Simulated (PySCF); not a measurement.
**SnSe (SMILES [Se][Sn]): r2SCAN/def2-TZVP (core potential)**

Aim: the energy change on altering one bond length of SnSe at r2SCAN/def2-TZVP (core potential), from 2 runs. The job is set up through a Python script.

The calculation is run with PySCF 2.14.0.

1 further run of the same task is left out (set aside as unsound or not needed). Runs told in other sessions of the task aren't counted.

## (1) The molecule

The species is SnSe (2 atoms), meant as a singlet with charge 0. SMILES: `[Se][Sn]`. The shape comes from GFN2-xTB, which is rough for such elements, and wasn't checked as a minimum.

Bond lengths: Se1–Sn2 2.338 Å.

## (2) A single-point energy at r2SCAN/def2-TZVP (core potential)

geometry.xyz reads:

```xyz
2

Se     0.000000     0.000000     0.000000
Sn     0.000000     0.000000     2.338340
```

job.py reads:

```python
# SnSe
from pyscf import gto, dft

system = gto.Mole()
system.atom = 'geometry.xyz'
system.max_memory = 1860
system.basis = 'def2-tzvp'
system.ecp = {'Sn': 'def2-svp'}
system.verbose = 3
system.build()

mf = dft.RKS(system, xc='r2scan')
mf.conv_tol = 1e-10
mf.grids.level = 5
mf.kernel()
if not mf.converged:
    mf = mf.newton().run(mf.mo_coeff, mf.mo_occ)

energy = mf.e_tot
print('Final energy', energy)
```

Launch:

```console
$ OMP_NUM_THREADS=1 python job.py
```

What it wrote:

```text
<dir> SyntaxWarning: invalid escape sequence '\W'
  S = {(paw_set(r)[0], bool(re.search(r"spin_orbit\W+true|paw_fr", str((r.get("files") or {}).get("input") or "")) or re.search("(?i)spin.orbit\W+(value\W+)?(true|yes)|value\W+spin-orbit", json.dumps(r.get("inputs"), default=str)))) for r in records}
converged SCF energy = -2615.98043071186
Final energy -2615.9804307118634
```

Wall time 21 s (1 thread of Arm Neoverse V1, shared host); peak memory 0.5 GiB.

## (3) The distorted shape

geometry.xyz reads:

```xyz
2

Se     0.000000     0.000000    -0.350760
Sn     0.000000     0.000000     2.338340
```

calc.py reads:

```python
from pyscf import gto, dft

mol = gto.M(
    atom='geometry.xyz',
    verbose=4,
    basis='def2-tzvp',
    charge=0,
    ecp={'Sn': 'def2-svp'},
    spin=0,
    max_memory=1860,
)

mf = dft.RKS(mol)
mf.xc = 'r2scan'
mf.conv_tol = 1e-10
mf.grids.level = 5
mf.kernel()
if not mf.converged:
    mf = mf.newton().run(mf.mo_coeff, mf.mo_occ)

etot = mf.e_tot
print(f'total energy: {etot:.8f} hartree')
```

Launch:

```console
$ OMP_NUM_THREADS=1 python calc.py
```

What it wrote:

```text
<dir> SyntaxWarning: invalid escape sequence '\W'
  S = {(paw_set(r)[0], bool(re.search(r"spin_orbit\W+true|paw_fr", str((r.get("files") or {}).get("input") or "")) or re.search("(?i)spin.orbit\W+(value\W+)?(true|yes)|value\W+spin-orbit", json.dumps(r.get("inputs"), default=str)))) for r in records}

PySCF version 2.14.0

[INPUT] num. atoms = 2
[INPUT] num. electrons = 56
[INPUT] charge = 0
[INPUT] spin (= nelec alpha-beta = 2S) = 0
[INPUT] symmetry False subgroup None
[INPUT] Mole.unit = angstrom
[INPUT] Symbol           X                Y                Z      unit          X                Y                Z       unit  Magmom
[INPUT]  1 Se     0.000000000000   0.000000000000  -0.350760000000 AA    0.000000000000   0.000000000000  -0.662840335452 Bohr   0.0
[INPUT]  2 Sn     0.000000000000   0.000000000000   2.338340000000 AA    0.000000000000   0.000000000000   4.418822186115 Bohr   0.0

nuclear repulsion = 147.195921969492
number of shells = 32
number of NR pGTOs = 194
number of NR cGTOs = 98
basis = def2-tzvp
ecp = {'Sn': 'def2-svp'}

******** <class 'pyscf.dft.rks.RKS'> ********
method = RKS
initial guess = minao
damping factor = 0
level_shift factor = 0
DIIS = <class 'pyscf.scf.diis.CDIIS'>
diis_start_cycle = 1
diis_space = 8
diis_damp = 0
SCF conv_tol = 1e-10
SCF conv_tol_grad = None
SCF max_cycles = 50
direct_scf = True
direct_scf_tol = 1e-13
XC library pyscf.dft.libxc version 7.0.0
    S. Lehtola, C. Steigemann, M. J.T. Oliveira, and M. A.L. Marques.,  SoftwareX 7, 1–5 (2018)
XC functionals = r2scan
    J. W. Furness, A. D. Kaplan, J. Ning, J. P. Perdew, and J. Sun.,  J. Phys. Chem. Lett. 11, 8208-8215 (2020)
    J. W. Furness, A. D. Kaplan, J. Ning, J. P. Perdew, and J. Sun.,  J. Phys. Chem. Lett. 11, 9248-9248 (2020)
    J. W. Furness, A. D. Kaplan, J. Ning, J. P. Perdew, and J. Sun.,  J. Phys. Chem. Lett. 11, 8208-8215 (2020)
    J. W. Furness, A. D. Kaplan, J. Ning, J. P. Perdew, and J. Sun.,  J. Phys. Chem. Lett. 11, 9248-9248 (2020)
radial grids:
    Treutler-Ahlrichs [JCP 102, 346 (1995); DOI:10.1063/1.469408] (M4) radial grids

becke partition: Becke, JCP 88, 2547 (1988); DOI:10.1063/1.454033
pruning grids: <function nwchem_prune>
grids dens level: 5
symmetrized grids: False
atomic radii adjust function: <function treutler_atomic_radii_adjust>
small_rho_cutoff = 0
Set gradient conv threshold to 1e-05
Initial guess from minao.
tot grids = 91744
init E= -2578.27907540394
  HOMO = -0.660047759307519  LUMO = -0.485415165258002  gap/eV = 4.75199
cycle= 1 E= -2611.58168342685  delta_E= -33.3  |g|= 3.56  |ddm|= 30.2
  HOMO = -0.229759408474271  LUMO = -0.0547604610949452  gap/eV = 4.76196
cycle= 2 E= -2538.96902852002  delta_E= 72.6  |g|= 10.5  |ddm|= 14.7
  HOMO = -0.18841899050895  LUMO = -0.000752461912714091  gap/eV = 5.10667
cycle= 3 E= -2615.02818472614  delta_E= -76.1  |g|= 1.48  |ddm|= 11.7
  HOMO = -0.11233304160845  LUMO = -0.0368884582211762  gap/eV = 2.05295
cycle= 4 E= -2614.5159563101  delta_E= 0.512  |g|= 1.86  |ddm|= 3.33
  HOMO = -0.229018457222153  LUMO = -0.0756921822665722  gap/eV = 4.17222
cycle= 5 E= -2615.68336351187  delta_E= -1.17  |g|= 0.692  |ddm|= 2.45
  HOMO = -0.201272132686184  LUMO = -0.136827204944671  gap/eV = 1.75364
cycle= 6 E= -2615.84886854465  delta_E= -0.166  |g|= 0.482  |ddm|= 1.63
  HOMO = -0.208079636906938  LUMO = -0.137844068759456  gap/eV = 1.91121
cycle= 7 E= -2615.94690825137  delta_E= -0.098  |g|= 0.105  |ddm|= 0.412
  HOMO = -0.210710331644495  LUMO = -0.138923161345218  gap/eV = 1.95343
cycle= 8 E= -2615.94249772829  delta_E= 0.00441  |g|= 0.142  |ddm|= 0.099
  HOMO = -0.209948401164193  LUMO = -0.138579119210971  gap/eV = 1.94206
cycle= 9 E= -2615.94321511184  delta_E= -0.000717  |g|= 0.134  |ddm|= 0.0269
  HOMO = -0.210043472754688  LUMO = -0.138640075529805  gap/eV = 1.94299
cycle= 10 E= -2615.94334064625  delta_E= -0.000126  |g|= 0.132  |ddm|= 0.00568
  HOMO = -0.210737628996917  LUMO = -0.137695340569024  gap/eV = 1.98758
cycle= 11 E= -2615.948344436  delta_E= -0.005  |g|= 0.0798  |ddm|= 0.057
  HOMO = -0.213661628980179  LUMO = -0.137399272477073  gap/eV = 2.07520
cycle= 12 E= -2615.95118236621  delta_E= -0.00284  |g|= 0.00394  |ddm|= 0.0876
  HOMO = -0.213244101663192  LUMO = -0.13708588037829  gap/eV = 2.07237
cycle= 13 E= -2615.95118607353  delta_E= -3.71e-06  |g|= 0.0019  |ddm|= 0.00413
  HOMO = -0.21312062809287  LUMO = -0.137022487818277  gap/eV = 2.07074
cycle= 14 E= -2615.95118771306  delta_E= -1.64e-06  |g|= 0.000119  |ddm|= 0.00201
  HOMO = -0.213116197639151  LUMO = -0.13702815997074  gap/eV = 2.07046
cycle= 15 E= -2615.95118771143  delta_E= 1.63e-09  |g|= 0.000128  |ddm|= 0.000371
  HOMO = -0.213121193121432  LUMO = -0.137027097896355  gap/eV = 2.07063
cycle= 16 E= -2615.95118771912  delta_E= -7.69e-09  |g|= 6.02e-06  |ddm|= 0.000158
  HOMO = -0.213121165666293  LUMO = -0.137027095348567  gap/eV = 2.07063
cycle= 17 E= -2615.95118771913  delta_E= -9.55e-12  |g|= 2.98e-06  |ddm|= 4.05e-06
  HOMO = -0.213120472745488  LUMO = -0.137027342095885  gap/eV = 2.07060
Extra cycle  E= -2615.95118771896  delta_E= 1.69e-10  |g|= 2e-05  |ddm|= 2.5e-05
converged SCF energy = -2615.95118771896
total energy: -2615.95118772 hartree
```

Run time: 26 s. Hardware: 1 thread of Arm Neoverse V1, shared host; peak memory 0.5 GiB.

## (4) Summary of results

At r2SCAN/def2-TZVP (core potential):

| quantity | value |
| --- | --- |
| first shape: total energy | -2615.98043 Eh |
| first shape: dipole moment | 3.00 D |
| first shape: HOMO energy | -6.37 eV |
| first shape: LUMO energy | -3.16 eV |
| first shape: HOMO–LUMO gap | 3.22 eV |
| distorted shape: total energy | -2615.95119 Eh |
| distorted shape: dipole moment | 4.33 D |
| distorted shape: HOMO energy | -5.80 eV |
| distorted shape: LUMO energy | -3.73 eV |
| distorted shape: HOMO–LUMO gap | 2.07 eV |
| energy change with the Se1–Sn2 bond stretched from 2.338 to 2.689 Å | 0.796 eV |

In words: With the Se1–Sn2 bond stretched from 2.338 to 2.689 Å the energy rises by 0.80 eV (76.8 kJ/mol). The first shape isn't relaxed at this level, so the change isn't measured from a minimum.
